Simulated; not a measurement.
# CH4BFN2: a spread of methods and bases

Aim: run CH4BFN2 under a spread of inputs, and see what each costs and gives.

Program: an electronic-structure code, Gaussian basis. Level of theory: the settings change from run to run. These are calculated values, not measurements.

### Step 1. The relaxed structure

The structure was relaxed beforehand with PBE0-D4 in a triple-zeta def2 set.

SMILES `N/C=N/BF`, 9 atoms, charge 0, spin multiplicity 1.

Atoms are counted from 1 here; the program's logs count them from 0.

Bond lengths: N1–C2 1.336 Å, N1–H6 1.007 Å, N1–H7 1.003 Å, C2–N3 1.281 Å, C2–H8 1.100 Å, N3–B4 1.416 Å, B4–F5 1.329 Å, B4–H9 1.208 Å. Angles: C2–N1–H6 118.7°, C2–N1–H7 121.7°, H6–N1–H7 119.6°, N1–C2–N3 122.7°, N1–C2–H8 113.5°, N3–C2–H8 123.8°, C2–N3–B4 116.7°, N3–B4–F5 119.6°, N3–B4–H9 123.7°, F5–B4–H9 116.7°.

### Step 2. BLYP/cc-pVTZ

Options: D3(BJ) with three-body dispersion.

The input, in.yaml:

```yaml
crystal:
  periodic: [false, false, false]
  atoms:
    - {symbol: N, position_ang: [-1.416980, 0.099452, 1.060575]}
    - {symbol: C, position_ang: [-0.361844, -0.217444, 0.304391]}
    - {symbol: N, position_ang: [0.329772, 0.660779, -0.321627]}
    - {symbol: B, position_ang: [1.420390, 0.182394, -1.087820]}
    - {symbol: F, position_ang: [2.181346, 1.044078, -1.755638]}
    - {symbol: H, position_ang: [-1.680875, 1.067551, 1.141775]}
    - {symbol: H, position_ang: [-1.947228, -0.600872, 1.544083]}
    - {symbol: H, position_ang: [-0.150896, -1.296786, 0.275944]}
    - {symbol: H, position_ang: [1.714816, -0.985453, -1.178682]}
basis:
  gaussian: {orbitals: cc-pVTZ}
hamiltonian: {xc: {name: BLYP}, dispersion: d3bjatm}
output: {forces: true}
```

On the command line:

```bash
dft run in.yaml --threads 2 --pin off --events-out ev --progress --plain --max-ram 4352MiB
```

Log:

```text
Functional definition: BLYP
  name "BLYP"
  cite "Becke, Phys. Rev. A 38, 3098 (1988) doi:10.1103/PhysRevA.38.3098"
  cite "Lee, Yang & Parr, Phys. Rev. B 37, 785 (1988) doi:10.1103/PhysRevB.37.785"
  parameter beta = 0.0042
  parameter a = 0.04918
  parameter b = 0.132
  parameter c = 0.2533
  parameter d = 0.349
  exchange = b88_x(beta = beta)
  correlation = lyp_c(a = a, b = b, c = c, d = d)
1112 factors; their error is unknown
mean field evaluation 1: about -7465.6383 eV, gradient 8.3e1 eV
mean field evaluation 2: about -7416.3496 eV, gradient 1.5e2 eV
mean field evaluation 4: about -7477.6106 eV, gradient 2.2e1 eV
mean field evaluation 8: about -7478.5022 eV, gradient 2.1e-1 eV
mean field evaluation 16: about -7478.4679 eV, gradient 6.1e-3 eV
mean field -7478.46788961 eV, -274.8286258557 hartree, gradient 3.8e-5 eV, S^2 0.000000; 0 other end points of the search recorded, 0 dependent functions left out
the calculation of the forces begins
reference -7478.46821405 eV, -274.8286377785 hartree; 19, 19 occupied and 187, 187 virtual orbitals, 1112 factors
Total energy: -7478.77171418 eV, -274.8397912025 hartree
Atom 0 at    -1.416980     0.099452     1.060575 Å, force    -0.354037     0.057032     0.259285 eV/Å
Atom 1 at    -0.361844    -0.217444     0.304391 Å, force     0.047296    -0.526582     0.028882 eV/Å
Atom 2 at     0.329772     0.660779    -0.321627 Å, force     0.210861     0.550290    -0.226029 eV/Å
Atom 3 at     1.420390     0.182394    -1.087820 Å, force    -0.008484    -0.432555     0.057018 eV/Å
Atom 4 at     2.181346     1.044078    -1.755638 Å, force     0.430149     0.440841    -0.374569 eV/Å
Atom 5 at    -1.680875     1.067551     1.141775 Å, force    -0.114065     0.335424     0.046415 eV/Å
Atom 6 at    -1.947228    -0.600872     1.544083 Å, force    -0.213517    -0.236335     0.188611 eV/Å
Atom 7 at    -0.150896    -1.296786     0.275944 Å, force     0.002582    -0.178545     0.018414 eV/Å
Atom 8 at     1.714816    -0.985453    -1.178682 Å, force    -0.000785    -0.009569     0.001974 eV/Å
Dipole moment:    -0.766176    -0.403009     0.623994 e Å
```

Run time: 3.2 s. Hardware: 2 threads of Arm Neoverse V1, shared host.

Largest force 0.721 eV/Å, dipole 5.13 D.

### Step 3. HF/aug-cc-pVTZ

Options: the search for lower states set to off.

Edit in.yaml of step 2 so:

```diff
@@ -13,4 +13,4 @@
 basis:
-  gaussian: {orbitals: cc-pVTZ}
-hamiltonian: {xc: {name: BLYP}, dispersion: d3bjatm}
-output: {forces: true}
+  gaussian: {orbitals: aug-cc-pVTZ}
+hamiltonian: {xc: {name: HF}}
+scf: {lower_state_search: off}
```

Launched as before.

Log:

```text
Functional definition: HF
  name "HF"
  cite "Fock, Z. Phys. 61, 126 (1930) doi:10.1007/BF01340294"
  parent pbe
  exchange = exact_x
  correlation = 0
these checks for a lower state are left out or cut short: stability, starts, cluster_reference, orbital_swaps, neighbouring_geometries, increment
1533 factors; their error is unknown
mean field evaluation 1: about -7435.3096 eV, gradient 4.7e1 eV
mean field evaluation 2: about -7438.6284 eV, gradient 2.7e1 eV
mean field evaluation 4: about -7439.8912 eV, gradient 1.5e0 eV
mean field evaluation 8: about -7439.8973 eV, gradient 6.4e-2 eV
mean field -7439.94863861 eV, -273.4130694908 hartree, gradient 8.9e-6 eV, S^2 0.000000; 0 other end points of the search recorded, 0 dependent functions left out
reference -7439.94863861 eV, -273.4130694908 hartree; 19, 19 occupied and 303, 303 virtual orbitals, 1533 factors
Total energy: -7439.94863861 eV, -273.4130694908 hartree
Checks for a lower state left out: stability, starts, cluster_reference, orbital_swaps, neighbouring_geometries, increment
```

Run time: 2.7 s. Hardware: 2 threads of Arm Neoverse V1, shared host; peak memory 0.63 GiB.

### Step 4. revPBE0/pcseg-2

Options: D3(BJ) with three-body dispersion.

Edit in.yaml of step 3 so:

```diff
@@ -13,4 +13,4 @@
 basis:
-  gaussian: {orbitals: aug-cc-pVTZ}
-hamiltonian: {xc: {name: HF}}
-scf: {lower_state_search: off}
+  gaussian: {orbitals: pcseg-2}
+hamiltonian: {xc: {name: revPBE0}, dispersion: d3bjatm}
+output: {forces: true}
```

Launched as before.

Log:

```text
Functional definition: revPBE0
  name "revPBE0"
  cite "Zhang & Yang, Phys. Rev. Lett. 80, 890 (1998) doi:10.1103/PhysRevLett.80.890"
  cite "Adamo & Barone, J. Chem. Phys. 110, 6158 (1999) doi:10.1063/1.478522"
  cite "Perdew, Burke & Ernzerhof, Phys. Rev. Lett. 77, 3865 (1996) doi:10.1103/PhysRevLett.77.3865"
  parameter a = 0.25
  parameter kappa = 1.245
  parameter beta = 0.06672455060314922
  exchange = (1 - a)*pbe_x(kappa = kappa, mu = beta*pi^2/3) + a*exact_x
  correlation = pbe_c(beta = beta)
1005 factors; their error is unknown
mean field evaluation 1: about -7468.6603 eV, gradient 6.6e1 eV
mean field evaluation 2: about -7458.8542 eV, gradient 9.0e1 eV
mean field evaluation 4: about -7476.7569 eV, gradient 7.6e0 eV
mean field evaluation 8: about -7476.8612 eV, gradient 2.9e-1 eV
mean field evaluation 16: about -7476.8441 eV, gradient 8.5e-3 eV
mean field -7476.84405677 eV, -274.7689510993 hartree, gradient 9.7e-6 eV, S^2 0.000000; 0 other end points of the search recorded, 0 dependent functions left out
the calculation of the forces begins
reference -7476.84409978 eV, -274.7689526800 hartree; 19, 19 occupied and 187, 187 virtual orbitals, 1005 factors
Total energy: -7477.16982394 eV, -274.7809228219 hartree
Atom 0 at    -1.416980     0.099452     1.060575 Å, force    -0.178823     0.045068     0.128569 eV/Å
Atom 1 at    -0.361844    -0.217444     0.304391 Å, force     0.063351    -0.165549    -0.026827 eV/Å
Atom 2 at     0.329772     0.660779    -0.321627 Å, force    -0.008713     0.122435    -0.009508 eV/Å
Atom 3 at     1.420390     0.182394    -1.087820 Å, force     0.042514    -0.088764    -0.018381 eV/Å
Atom 4 at     2.181346     1.044078    -1.755638 Å, force     0.077934     0.063734    -0.068076 eV/Å
Atom 5 at    -1.680875     1.067551     1.141775 Å, force     0.005419    -0.057793     0.004150 eV/Å
Atom 6 at    -1.947228    -0.600872     1.544083 Å, force     0.017831     0.041862    -0.018951 eV/Å
Atom 7 at    -0.150896    -1.296786     0.275944 Å, force    -0.016611     0.032484     0.007112 eV/Å
Atom 8 at     1.714816    -0.985453    -1.178682 Å, force    -0.002902     0.006524     0.001911 eV/Å
Dipole moment:    -0.765803    -0.469131     0.631338 e Å
```

Run time: 4.4 s. Hardware: 2 threads of Arm Neoverse V1, shared host; peak memory 0.39 GiB.

Largest force 0.225 eV/Å, dipole 5.27 D.

### Step 5. r2SCAN0/ANO-RCC-VTZP

Set apart from the defaults: multiplicity 3, coordinates scaled by 1.12, D3(BJ) with three-body dispersion, relativity set to none, high accuracy.

The input, in.yaml:

```yaml
crystal:
  periodic: [false, false, false]
  atoms:
    - {symbol: N, position_ang: [-1.587018, 0.111387, 1.187844]}
    - {symbol: C, position_ang: [-0.405266, -0.243537, 0.340918]}
    - {symbol: N, position_ang: [0.369345, 0.740073, -0.360222]}
    - {symbol: B, position_ang: [1.590837, 0.204281, -1.218358]}
    - {symbol: F, position_ang: [2.443107, 1.169367, -1.966315]}
    - {symbol: H, position_ang: [-1.882580, 1.195658, 1.278787]}
    - {symbol: H, position_ang: [-2.180896, -0.672977, 1.729373]}
    - {symbol: H, position_ang: [-0.169003, -1.452401, 0.309057]}
    - {symbol: H, position_ang: [1.920594, -1.103707, -1.320124]}
basis:
  gaussian: {orbitals: ANO-RCC-VTZP}
magnetization: {spin_polarized: true, initial_magnetization: 2}
hamiltonian: {xc: {name: r2SCAN0}, dispersion: d3bjatm, pseudopotentials: {relativity: none}}
accuracy: high
output: {forces: true}
```

Same command.

Log:

```text
Functional definition: r2SCAN0
  name "r2SCAN0"
  cite "Bursch, Neugebauer, Ehlert & Grimme, J. Chem. Phys. 156, 134105 (2022) doi:10.1063/5.0086040"
  cite "Furness, Kaplan, Ning, Perdew & Sun, J. Phys. Chem. Lett. 11, 8208 (2020) doi:10.1021/acs.jpclett.0c02405"
  cite "Furness, Kaplan, Ning, Perdew & Sun, J. Phys. Chem. Lett. 11, 9248 (2020) doi:10.1021/acs.jpclett.0c03077"
  parent r2scan
  parameter a = 0.25
  parameter k0 = 0.174
  parameter k1 = 0.065
  parameter a1 = 4.9479
  exchange = (1 - a)*r2scan_x(k0 = k0, k1 = k1, a1 = a1) + a*exact_x
  correlation = r2scan_c
4022 factors; integrals over basis functions are off by at most 2.9e-9 eV
mean field evaluation 1: about -7462.1501 eV, gradient 3.9e1 eV
mean field evaluation 2: about -7441.4843 eV, gradient 7.0e1 eV
mean field evaluation 4: about -7468.4034 eV, gradient 5.6e0 eV
mean field evaluation 8: about -7468.8201 eV, gradient 1.1e0 eV
mean field evaluation 16: about -7468.8285 eV, gradient 8.0e-2 eV
mean field evaluation 32: about -7469.0124 eV, gradient 2.9e-4 eV
mean field -7469.01240623 eV, -274.4811432506 hartree, gradient 2.0e-8 eV, S^2 2.017371; 2 other end points of the search recorded, 0 dependent functions left out
the calculation of the forces begins
reference -7469.01241170 eV, -274.4811434516 hartree; 20, 18 occupied and 186, 188 virtual orbitals, 4022 factors
WARN: the results are in doubt because the basis set is contracted for relativity, which is off
Total energy: -7469.05479089 eV, -274.4827008580 hartree
Atom 0 at    -1.587018     0.111387     1.187844 Å, force     0.183877     1.041790    -0.271155 eV/Å
Atom 1 at    -0.405266    -0.243537     0.340918 Å, force    -1.216124    -3.179324     1.325644 eV/Å
Atom 2 at     0.369345     0.740073    -0.360222 Å, force     1.656840    -1.311745    -1.125930 eV/Å
Atom 3 at     1.590837     0.204281    -1.218358 Å, force     0.477827     1.193131    -0.469407 eV/Å
Atom 4 at     2.443107     1.169367    -1.966315 Å, force    -3.012298    -2.992449     2.599981 eV/Å
Atom 5 at    -1.882580     1.195658     1.278787 Å, force     1.025740    -3.963769    -0.289618 eV/Å
Atom 6 at    -2.180896    -0.672977     1.729373 Å, force     2.275828     2.869937    -2.058304 eV/Å
Atom 7 at    -0.169003    -1.452401     0.309057 Å, force    -0.756297     3.593806     0.129626 eV/Å
Atom 8 at     1.920594    -1.103707    -1.320124 Å, force    -0.635394     2.748623     0.159163 eV/Å
Dipole moment:    -0.752307    -0.383310     0.612502 e Å
In doubt: the basis set is contracted for relativity, which is off
```

Run time: 6.5 min. Hardware: 2 threads of Arm Neoverse V1, shared host; peak memory 1.8 GiB.

Largest force 4.979 eV/Å, dipole 5.01 D, ⟨S²⟩ 2.017. The log holds a warning on this run.

### Step 6. wB97/cc-pVTZ-DK

Set apart from the defaults: the search for lower states set to full.

The input, in.yaml:

```yaml
crystal:
  periodic: [false, false, false]
  atoms:
    - {symbol: N, position_ang: [-1.416980, 0.099452, 1.060575]}
    - {symbol: C, position_ang: [-0.361844, -0.217444, 0.304391]}
    - {symbol: N, position_ang: [0.329772, 0.660779, -0.321627]}
    - {symbol: B, position_ang: [1.420390, 0.182394, -1.087820]}
    - {symbol: F, position_ang: [2.181346, 1.044078, -1.755638]}
    - {symbol: H, position_ang: [-1.680875, 1.067551, 1.141775]}
    - {symbol: H, position_ang: [-1.947228, -0.600872, 1.544083]}
    - {symbol: H, position_ang: [-0.150896, -1.296786, 0.275944]}
    - {symbol: H, position_ang: [1.714816, -0.985453, -1.178682]}
basis:
  gaussian: {orbitals: cc-pVTZ-DK}
hamiltonian: {xc: {name: wB97}}
scf: {lower_state_search: full}
```

Launched as before.

Log:

```text
Functional definition: wB97
  name "wB97"
  cite "Chai & Head-Gordon, J. Chem. Phys. 128, 084106 (2008) doi:10.1063/1.2834918"
  cite "Becke, J. Chem. Phys. 107, 8554 (1997) doi:10.1063/1.475007"
  parameter omega = 0.4/bohr
  parameter cx1 = 1.13116
  parameter cx2 = -2.74915
  parameter cx3 = 12.0900
  parameter cx4 = -5.71642
  parameter css1 = -2.55352
  parameter css2 = 11.8926
  parameter css3 = -26.9452
  parameter css4 = 17.0927
  parameter cos1 = 3.99051
  parameter cos2 = -17.0066
  parameter cos3 = 1.07292
  parameter cos4 = 8.88211
  # The coefficients of nought are those of the uniform gas.
  exchange = spin_sum(e_x_unif_sr(omega)*poly(b97_u_x, 1, cx1, cx2, cx3, cx4)) + exact_x_lr(omega)
  correlation = spin_sum(e_c_pw_same_spin*poly(b97_u_same, 1, css1, css2, css3, css4))
      + integral(e_c_pw_opposite_spin*poly(b97_u_opposite, 1, cos1, cos2, cos3, cos4))
1120 factors; their error is unknown
330 factors; integrals over basis functions are off by at most 2.6e-5 eV
mean field evaluation 1: about -7478.0288 eV, gradient 5.5e1 eV
mean field evaluation 2: about -7479.1699 eV, gradient 5.1e1 eV
mean field evaluation 4: about -7483.4357 eV, gradient 2.5e0 eV
mean field evaluation 8: about -7483.4465 eV, gradient 6.8e-2 eV
mean field evaluation 16: about -7483.4150 eV, gradient 9.5e-5 eV
mean field -7483.41497003 eV, -275.0104277078 hartree, gradient 9.2e-6 eV, S^2 0.000000; 0 other end points of the search recorded, 0 dependent functions left out
reference -7483.41495992 eV, -275.0104273364 hartree; 19, 19 occupied and 187, 187 virtual orbitals, 1120 factors
Total energy: -7483.41495992 eV, -275.0104273364 hartree
Relativity: scalar
```

Run time: 7.5 s. Hardware: 2 threads of Arm Neoverse V1, shared host; peak memory 0.33 GiB.

### Step 7. r2SCAN/aug-cc-pVTZ

Set apart from the defaults: a point charge of 1.00 e beside it, D3(BJ) dispersion, the search for lower states set to light.

Edit in.yaml of step 6 so:

```diff
@@ -13,4 +13,5 @@
 basis:
-  gaussian: {orbitals: cc-pVTZ-DK}
-hamiltonian: {xc: {name: wB97}}
-scf: {lower_state_search: full}
+  gaussian: {orbitals: aug-cc-pVTZ, point_charges: [{charge: 1.00, position_ang: [4.807, -0.838, 0.881]}]}
+hamiltonian: {xc: {name: r2SCAN}, dispersion: d3bj}
+scf: {lower_state_search: light}
+output: {forces: true}
```

Launched as before.

Log:

```text
Warning: the engine holds no damping parameters fitted to this dispersion correction and functional, so the run takes those fitted to r2scan beside the three-body term, which d3bj leaves out (hamiltonian.dispersion, under Limitations)
Functional definition: r2SCAN
  name "r2SCAN"
  cite "Furness, Kaplan, Ning, Perdew & Sun, J. Phys. Chem. Lett. 11, 8208 (2020) doi:10.1021/acs.jpclett.0c02405"
  cite "Furness, Kaplan, Ning, Perdew & Sun, J. Phys. Chem. Lett. 11, 9248 (2020) doi:10.1021/acs.jpclett.0c03077"
  parent r2scan
  parameter k0 = 0.174
  parameter k1 = 0.065
  parameter a1 = 4.9479
  exchange = r2scan_x(k0 = k0, k1 = k1, a1 = a1)
  correlation = r2scan_c
1304 factors; their error is unknown
mean field evaluation 1: about -7465.6588 eV, gradient 7.6e1 eV
mean field evaluation 2: about -7405.4342 eV, gradient 1.4e2 eV
mean field evaluation 4: about -7476.1630 eV, gradient 1.6e1 eV
mean field evaluation 8: about -7476.8642 eV, gradient 2.9e-1 eV
mean field evaluation 16: about -7476.8205 eV, gradient 6.6e-3 eV
mean field -7476.82053528 eV, -274.7680867006 hartree, gradient 5.5e-5 eV, S^2 0.000000; 0 other end points of the search recorded, 0 dependent functions left out
the calculation of the forces begins
reference -7476.82055733 eV, -274.7680875108 hartree; 19, 19 occupied and 303, 303 virtual orbitals, 1304 factors
Total energy: -7476.85986421 eV, -274.7695320120 hartree
Atom 0 at    -1.416980     0.099452     1.060575 Å, force     0.244467    -0.038919    -0.102137 eV/Å
Atom 1 at    -0.361844    -0.217444     0.304391 Å, force    -0.561462    -0.420270     0.468697 eV/Å
Atom 2 at     0.329772     0.660779    -0.321627 Å, force     0.735539     0.219445    -0.428167 eV/Å
Atom 3 at     1.420390     0.182394    -1.087820 Å, force    -0.633796     0.300751     0.132749 eV/Å
Atom 4 at     2.181346     1.044078    -1.755638 Å, force     0.343160     0.048231    -0.046367 eV/Å
Atom 5 at    -1.680875     1.067551     1.141775 Å, force    -0.073968     0.073292     0.001411 eV/Å
Atom 6 at    -1.947228    -0.600872     1.544083 Å, force    -0.079316    -0.045663     0.016681 eV/Å
Atom 7 at    -0.150896    -1.296786     0.275944 Å, force    -0.067988    -0.043097     0.000390 eV/Å
Atom 8 at     1.714816    -0.985453    -1.178682 Å, force     0.199022    -0.158766     0.094772 eV/Å
Dipole moment:    -1.079136    -0.378433     0.624883 e Å
```

Wall time 13 s (2 threads of Arm Neoverse V1, shared host); peak memory 0.46 GiB.

Largest force 0.879 eV/Å, dipole 6.26 D.

### Step 8. revPBE0/6-31G

This run has finite nuclei, D4 dispersion, relativity set to scalar.

Edit in.yaml of step 7 so:

```diff
@@ -13,5 +13,4 @@
 basis:
-  gaussian: {orbitals: aug-cc-pVTZ, point_charges: [{charge: 1.00, position_ang: [4.807, -0.838, 0.881]}]}
-hamiltonian: {xc: {name: r2SCAN}, dispersion: d3bj}
-scf: {lower_state_search: light}
+  gaussian: {orbitals: 6-31G, nuclear_model: gaussian}
+hamiltonian: {xc: {name: revPBE0}, dispersion: d4, pseudopotentials: {relativity: scalar}}
 output: {forces: true}
```

Same command.

Log:

```text
Functional definition: revPBE0
  name "revPBE0"
  cite "Zhang & Yang, Phys. Rev. Lett. 80, 890 (1998) doi:10.1103/PhysRevLett.80.890"
  cite "Adamo & Barone, J. Chem. Phys. 110, 6158 (1999) doi:10.1063/1.478522"
  cite "Perdew, Burke & Ernzerhof, Phys. Rev. Lett. 77, 3865 (1996) doi:10.1103/PhysRevLett.77.3865"
  parameter a = 0.25
  parameter kappa = 1.245
  parameter beta = 0.06672455060314922
  exchange = (1 - a)*pbe_x(kappa = kappa, mu = beta*pi^2/3) + a*exact_x
  correlation = pbe_c(beta = beta)
720 factors; integrals over basis functions are off by at most 2.3e-4 eV
mean field evaluation 1: about -7469.6252 eV, gradient 5.5e1 eV
mean field evaluation 2: about -7463.7578 eV, gradient 7.4e1 eV
mean field evaluation 4: about -7475.5016 eV, gradient 4.6e0 eV
mean field evaluation 8: about -7475.7530 eV, gradient 3.2e-1 eV
mean field evaluation 16: about -7475.7533 eV, gradient 2.0e-5 eV
mean field -7475.75326273 eV, -274.7288651578 hartree, gradient 2.0e-5 eV, S^2 0.000000; 0 other end points of the search recorded, 0 dependent functions left out
the calculation of the forces begins
reference -7475.75328479 eV, -274.7288659686 hartree; 19, 19 occupied and 34, 34 virtual orbitals, 720 factors
Total energy: -7476.08138278 eV, -274.7409233471 hartree
Relativity: scalar
Atom 0 at    -1.416980     0.099452     1.060575 Å, force    -0.438955     0.079898     0.318424 eV/Å
Atom 1 at    -0.361844    -0.217444     0.304391 Å, force    -0.451643    -0.968833     0.459808 eV/Å
Atom 2 at     0.329772     0.660779    -0.321627 Å, force     0.446335     0.697382    -0.421597 eV/Å
Atom 3 at     1.420390     0.182394    -1.087820 Å, force    -0.564745    -1.118354     0.548889 eV/Å
Atom 4 at     2.181346     1.044078    -1.755638 Å, force     1.159538     1.194140    -1.005928 eV/Å
Atom 5 at    -1.680875     1.067551     1.141775 Å, force    -0.033551     0.058987     0.019723 eV/Å
Atom 6 at    -1.947228    -0.600872     1.544083 Å, force    -0.087755    -0.011511     0.067297 eV/Å
Atom 7 at    -0.150896    -1.296786     0.275944 Å, force    -0.003819     0.010727     0.000209 eV/Å
Atom 8 at     1.714816    -0.985453    -1.178682 Å, force    -0.025404     0.057564     0.013176 eV/Å
Dipole moment:    -0.785679    -0.526747     0.652935 e Å
```

Wall time 1.4 s (2 threads of Arm Neoverse V1, shared host).

Largest force 1.945 eV/Å, dipole 5.52 D.

(Continued in part 2 of 2.)
